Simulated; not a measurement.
# Mg14CoCO16: single points about a listed cell

Aim: energy, forces, stress and gap of Mg14CoCO16 at the geometry listed, to see how far it is from this functional's equilibrium.

Computed with an electronic-structure code (DFT PBE, scalar-relativistic, plane waves, PAW, unless a step's input says otherwise).

## 1. The starting structure

The structure is orthorhombic, space group Pmmm (No. 47). The conventional cell has a = 4.232 Å, b = 8.499 Å, c = 8.530 Å, α = 90.00°, β = 90.00°, γ = 90.00°. Mg (site symmetry mmm) is surrounded by 6 O at 2.12 to 2.13 Å. Mg (site symmetry mmm) has 6 O at 2.11 to 2.13 Å as nearest neighbours. Mg (site symmetry mm2) has 6 O at 2.10 to 2.16 Å as nearest neighbours. Mg (site symmetry mm2) is surrounded by 6 O at 2.12 to 2.14 Å. Mg (site symmetry m2m) is surrounded by 6 O at 2.12 to 2.13 Å. Mg (site symmetry m2m) is surrounded by 6 O at 2.09 to 2.16 Å. Mg (site symmetry m) has 6 O at 2.09 to 2.15 Å as nearest neighbours. Around Co (site symmetry mmm) lie 6 O at 2.12 to 2.17 Å. Only part of the 18 independent sites is listed.

Structure file:

```
CELL_PARAMETERS angstrom
4.23239 0.00000 0.00000
0.00000 8.49854 0.00000
0.00000 0.00000 8.53001
ATOMIC_POSITIONS crystal
Mg 0.00000 0.50000 0.00000
Mg 0.00000 0.50000 0.50000
Mg 0.50000 0.00000 0.25340
Mg 0.50000 0.00000 0.74660
Mg 0.50000 0.50000 0.25096
Mg 0.50000 0.50000 0.74904
Mg 0.50000 0.24980 0.00000
Mg 0.50000 0.24621 0.50000
Mg 0.50000 0.75020 0.00000
Mg 0.50000 0.75379 0.50000
Mg 0.00000 0.24649 0.25241
Mg 0.00000 0.24649 0.74759
Mg 0.00000 0.75351 0.25241
Mg 0.00000 0.75351 0.74759
Co 0.00000 0.00000 0.00000
C 0.00000 0.00000 0.50000
O 0.00000 0.24946 0.00000
O 0.00000 0.25174 0.50000
O 0.00000 0.75054 0.00000
O 0.00000 0.74826 0.50000
O 0.50000 0.24874 0.25010
O 0.50000 0.24874 0.74990
O 0.50000 0.75126 0.25010
O 0.50000 0.75126 0.74990
O 0.50000 0.00000 0.00000
O 0.50000 0.00000 0.50000
O 0.50000 0.50000 0.00000
O 0.50000 0.50000 0.50000
O 0.00000 0.00000 0.25392
O 0.00000 0.00000 0.74608
O 0.00000 0.50000 0.25012
O 0.00000 0.50000 0.74988
```

The structure comes from the Materials Project (structure only).

## 2. Probe: one point at the start

input.yaml

```yaml
crystal:
  lattice:
    - [4.23238978, 0.0, 0.0]
    - [0.0, 8.4985391, 0.0]
    - [0.0, 0.0, 8.53000998]
  atoms:
    - { symbol: Mg, position: [0.0, 0.5, 0.0] }
    - { symbol: Mg, position: [0.0, 0.5, 0.5] }
    - { symbol: Mg, position: [0.5, 0.0, 0.25340241] }
    - { symbol: Mg, position: [0.5, 0.0, 0.74659759] }
    - { symbol: Mg, position: [0.5, 0.5, 0.25096216] }
    - { symbol: Mg, position: [0.5, 0.5, 0.74903784] }
    - { symbol: Mg, position: [0.5, 0.24979723, 0.0] }
    - { symbol: Mg, position: [0.5, 0.24620562, 0.5] }
    - { symbol: Mg, position: [0.5, 0.75020277, 0.0] }
    - { symbol: Mg, position: [0.5, 0.75379438, 0.5] }
    - { symbol: Mg, position: [0.0, 0.246488, 0.25241032] }
    - { symbol: Mg, position: [0.0, 0.246488, 0.74758968] }
    - { symbol: Mg, position: [0.0, 0.753512, 0.25241032] }
    - { symbol: Mg, position: [0.0, 0.753512, 0.74758968] }
    - { symbol: Co, position: [0.0, 0.0, 0.0], spin: 3.0 }
    - { symbol: C, position: [0.0, 0.0, 0.5] }
    - { symbol: O, position: [0.0, 0.24945788, 0.0] }
    - { symbol: O, position: [0.0, 0.25173588, 0.5] }
    - { symbol: O, position: [0.0, 0.75054212, 0.0] }
    - { symbol: O, position: [0.0, 0.74826412, 0.5] }
    - { symbol: O, position: [0.5, 0.24873864, 0.25010096] }
    - { symbol: O, position: [0.5, 0.24873864, 0.74989904] }
    - { symbol: O, position: [0.5, 0.75126136, 0.25010096] }
    - { symbol: O, position: [0.5, 0.75126136, 0.74989904] }
    - { symbol: O, position: [0.5, 0.0, 0.0] }
    - { symbol: O, position: [0.5, 0.0, 0.5] }
    - { symbol: O, position: [0.5, 0.5, 0.0] }
    - { symbol: O, position: [0.5, 0.5, 0.5] }
    - { symbol: O, position: [0.0, 0.0, 0.25391912] }
    - { symbol: O, position: [0.0, 0.0, 0.74608088] }
    - { symbol: O, position: [0.0, 0.5, 0.25011611] }
    - { symbol: O, position: [0.0, 0.5, 0.74988389] }
basis:
  ecutwfc: 420
kpoints:
  mp_grid: { grid: [4, 2, 2] }
hamiltonian:
  xc: pbe
scf:
  occupations: { method: gaussian, width: 0.1 }
  lower_state_search: "off"
output:
  forces: true
  stress: true
  eigenvalues: true
  populations: true
magnetization:
  spin_polarized: true
```

Run with:

```bash
dft run input.yaml --threads 4 --pin off --max-ram 7168MiB --backend cpu --events-out ev --progress --plain --runs-dir out
```

The program printed, shortened:

```text
Warning: RAYON_NUM_THREADS=4 ignored (pool sized by the plan → 4); use --threads N
[...]
Pseudopotentials: kind: paw
Pseudopotential: Mg, paw, valence charge 10, recommended cutoff 420 eV (normal), Mg.paw
Pseudopotential: Co, paw, valence charge 17, recommended cutoff 420 eV (normal), Co.paw
Pseudopotential: C, paw, valence charge 4, recommended cutoff 420 eV (normal), C.paw
Pseudopotential: O, paw, valence charge 6, recommended cutoff 420 eV (normal), O.paw
Functional definition: PBE
[...]
Crystal: 32 atoms, lattice volume = 306.817 Å³
Basis set: ecut = 420 eV, 5999 PW (Γ), exchange–correlation on 60×120×120 points (8 copies of the dense FFT grid, shifted against one another)
Bands: 162, of which v1, the nominal top of the filled ones, is band 129 counted from 1 (128 counted from 0)
Symmetry: 8 space group operations
Space group: Pmmm (ITA 47), of the structure as read, at distance tolerance 6.7e-5 Å
Magnetic group: BNS 47.249 (UNI 347), of the structure as read, at distance tolerance 6.7e-5 Å
k-points: 12 of 16
[...]
Starting moments: Σ|m| = 3 μB on 1 of 32 sites
[...]
SCF iter   1: F=—  HF=-41434.607795 eV  |F-HF|=—  |Δ(HF+E_count)|=         —  Δρ=1.68e-1 (↑5.23e-2 ↓1.68e-1)  dr2=1.52e2  dr2_m=1.34e1  M=0.664 μB ∫|m|=0.715 μB  β_m=0.30  ethr=3.10e-3  ⟨swp⟩=5.7  Hψ=14034  notcnv=0  defer=100
[...]
  atom   6  Mg     0.00000000     0.00000000     0.02030401
  atom   7  Mg     0.00000000    -0.02931313     0.00000000
  atom   8  Mg     0.00000000    -0.03254006     0.00000000
[...]
--- Stress (GPa, compression-positive) ---
       -0.764214       0.000000       0.000000
        0.000000      -0.136445       0.000000
        0.000000       0.000000      -1.164408
  P = ⅓ Tr σ = -0.6884 GPa (-6.884 kbar)
--- Band table (eV; the first three rows and the last of 24) ---
[...]
--- Löwdin populations: 32 sites ---
  site symbol       q [e]    m [muB]
     0     Mg      8.4675     0.0041
     1     Mg      8.4699    -0.0000
     2     Mg      8.4484    -0.0004
     3     Mg      8.4484    -0.0004
     4     Mg      8.4684    -0.0000
     5     Mg      8.4684    -0.0000
     6     Mg      8.4626     0.0003
     7     Mg      8.4531    -0.0000
     8     Mg      8.4626     0.0003
     9     Mg      8.4531    -0.0000
    10     Mg      8.4590    -0.0003
    11     Mg      8.4590    -0.0003
    12     Mg      8.4590    -0.0003
    13     Mg      8.4590    -0.0003
    14     Co     15.9826     2.3530
    15      C      3.9176     0.0648
    16      O      7.3061     0.0760
    17      O      7.1993    -0.0004
    18      O      7.3061     0.0760
    19      O      7.1993    -0.0004
    20      O      7.3838     0.0006
    21      O      7.3838     0.0006
    22      O      7.3838     0.0006
    23      O      7.3838     0.0006
    24      O      7.2094     0.1384
    25      O      7.0130    -0.0022
    26      O      7.3818     0.0050
    27      O      7.3787    -0.0001
    28      O      7.1191     0.0198
    29      O      7.1191     0.0198
    30      O      7.3796     0.0015
    31      O      7.3796     0.0015
  spilling = 0.008310 (of n_electrons = 257.000000)
```

Wall time 1.7 min (4 threads of Arm Neoverse N1, shared host); peak memory 1.7 GiB.

By site:

```csv
atom,moment in the atom's sphere (μB),Löwdin electrons
Mg1,0.00,8.47
Mg2,0.00,8.47
Mg3,0.00,8.45
Mg4,0.00,8.45
Mg5,0.00,8.47
Mg6,0.00,8.47
Mg7,0.00,8.46
Mg8,0.00,8.45
Mg9,0.00,8.46
Mg10,0.00,8.45
Mg11,0.00,8.46
Mg12,0.00,8.46
Mg13,0.00,8.46
Mg14,0.00,8.46
Co15,2.29,15.98
C16,0.05,3.92
O17,0.06,7.31
O18,0.00,7.20
O19,0.06,7.31
O20,0.00,7.20
O21,0.00,7.38
O22,0.00,7.38
O23,0.00,7.38
O24,0.00,7.38
O25,0.11,7.21
O26,0.00,7.01
O27,0.01,7.38
O28,0.00,7.38
O29,0.01,7.12
O30,0.01,7.12
O31,0.00,7.38
O32,0.00,7.38
```

The Löwdin counts miss 2.14 of the 257 electrons, which the atomic orbitals do not span, so they are no charges.

From the probe: pressure -0.7 GPa, largest force 0.13 eV/Å, gap on this mesh none (metal). The gap decides the next run's mesh: 8×4×4 points.

## 3. The listed cell as it stands

input.yaml, as its differences from that of step 2:

```diff
@@ -20,3 +20,3 @@
     - { symbol: Mg, position: [0.0, 0.753512, 0.74758968] }
-    - { symbol: Co, position: [0.0, 0.0, 0.0], spin: 3.0 }
+    - { symbol: Co, position: [0.0, 0.0, 0.0], spin: 2.52 }
     - { symbol: C, position: [0.0, 0.0, 0.5] }
@@ -30,3 +30,3 @@
     - { symbol: O, position: [0.5, 0.75126136, 0.74989904] }
-    - { symbol: O, position: [0.5, 0.0, 0.0] }
+    - { symbol: O, position: [0.5, 0.0, 0.0], spin: 0.12 }
     - { symbol: O, position: [0.5, 0.0, 0.5] }
@@ -41,3 +41,3 @@
 kpoints:
-  mp_grid: { grid: [4, 2, 2] }
+  mp_grid: { grid: [8, 4, 4] }
 hamiltonian:
@@ -46,3 +46,2 @@
   occupations: { method: gaussian, width: 0.1 }
-  lower_state_search: "off"
 output:
```

Run with:

```bash
dft run input.yaml --threads 4 --pin off --max-ram 7168MiB --backend cpu --events-out ev --progress --plain --runs-dir out
```

The program printed, shortened:

```text
Warning: RAYON_NUM_THREADS=4 ignored (pool sized by the plan → 4); use --threads N
[...]
Pseudopotentials: kind: paw
Pseudopotential: Mg, paw, valence charge 10, recommended cutoff 420 eV (normal), Mg.paw
Pseudopotential: Co, paw, valence charge 17, recommended cutoff 420 eV (normal), Co.paw
Pseudopotential: C, paw, valence charge 4, recommended cutoff 420 eV (normal), C.paw
Pseudopotential: O, paw, valence charge 6, recommended cutoff 420 eV (normal), O.paw
Functional definition: PBE
[...]
Crystal: 32 atoms, lattice volume = 306.817 Å³
Basis set: ecut = 420 eV, 5999 PW (Γ), exchange–correlation on 60×120×120 points (8 copies of the dense FFT grid, shifted against one another)
Bands: 162, of which v1, the nominal top of the filled ones, is band 129 counted from 1 (128 counted from 0)
Symmetry: 8 space group operations
Space group: Pmmm (ITA 47), of the structure as read, at distance tolerance 6.7e-5 Å
[...]
     3     Mg      8.4483    -0.0004
     4     Mg      8.4683    -0.0000
     5     Mg      8.4683    -0.0000
     6     Mg      8.4627     0.0000
     7     Mg      8.4529    -0.0000
     8     Mg      8.4627     0.0000
     9     Mg      8.4529    -0.0000
    10     Mg      8.4591    -0.0004
    11     Mg      8.4591    -0.0004
    12     Mg      8.4591    -0.0004
    13     Mg      8.4591    -0.0004
    14     Co     15.9716     2.4209
    15      C      3.9274     0.0936
    16      O      7.3073     0.0720
    17      O      7.2001    -0.0006
    18      O      7.3073     0.0720
    19      O      7.2001    -0.0006
    20      O      7.3837     0.0007
    21      O      7.3837     0.0007
    22      O      7.3837     0.0007
    23      O      7.3837     0.0007
    24      O      7.2112     0.1668
    25      O      6.9995    -0.0010
    26      O      7.3819     0.0046
    27      O      7.3788    -0.0001
    28      O      7.1231     0.0409
    29      O      7.1231     0.0409
    30      O      7.3796     0.0015
    31      O      7.3796     0.0015
  spilling = 0.008311 (of n_electrons = 257.000000)
```

Wall time 10 min (4 threads of Arm Neoverse N1, shared host); peak memory 3.5 GiB.

Per atom:

```csv
atom,moment in the atom's sphere (μB),Löwdin electrons
Mg1,0.00,8.47
Mg2,0.00,8.47
Mg3,0.00,8.45
Mg4,0.00,8.45
Mg5,0.00,8.47
Mg6,0.00,8.47
Mg7,0.00,8.46
Mg8,0.00,8.45
Mg9,0.00,8.46
Mg10,0.00,8.45
Mg11,0.00,8.46
Mg12,0.00,8.46
Mg13,0.00,8.46
Mg14,0.00,8.46
Co15,2.37,15.97
C16,0.07,3.93
O17,0.06,7.31
O18,0.00,7.20
O19,0.06,7.31
O20,0.00,7.20
O21,0.00,7.38
O22,0.00,7.38
O23,0.00,7.38
O24,0.00,7.38
O25,0.13,7.21
O26,0.00,7.00
O27,0.00,7.38
O28,0.00,7.38
O29,0.03,7.12
O30,0.03,7.12
O31,0.00,7.38
O32,0.00,7.38
```

The Löwdin counts miss 2.14 of the 257 electrons, which the atomic orbitals do not span, so they are no charges.

## 4. Summary of results

| step | case | energy (meV/atom) | pressure (GPa) | largest force (eV/Å) | gap on the mesh (eV) |
| --- | --- | --- | --- | --- | --- |
|  | listed cell | 0 | -0.7 | 0.17 | 0.00 |

Energies are counted from the listed cell, with the smearing taken to zero. A gap of 0.00 means none on the mesh at this level.

The listed cell carries -0.7 GPa and forces up to 0.17 eV/Å at this level, so it is not this functional's equilibrium.
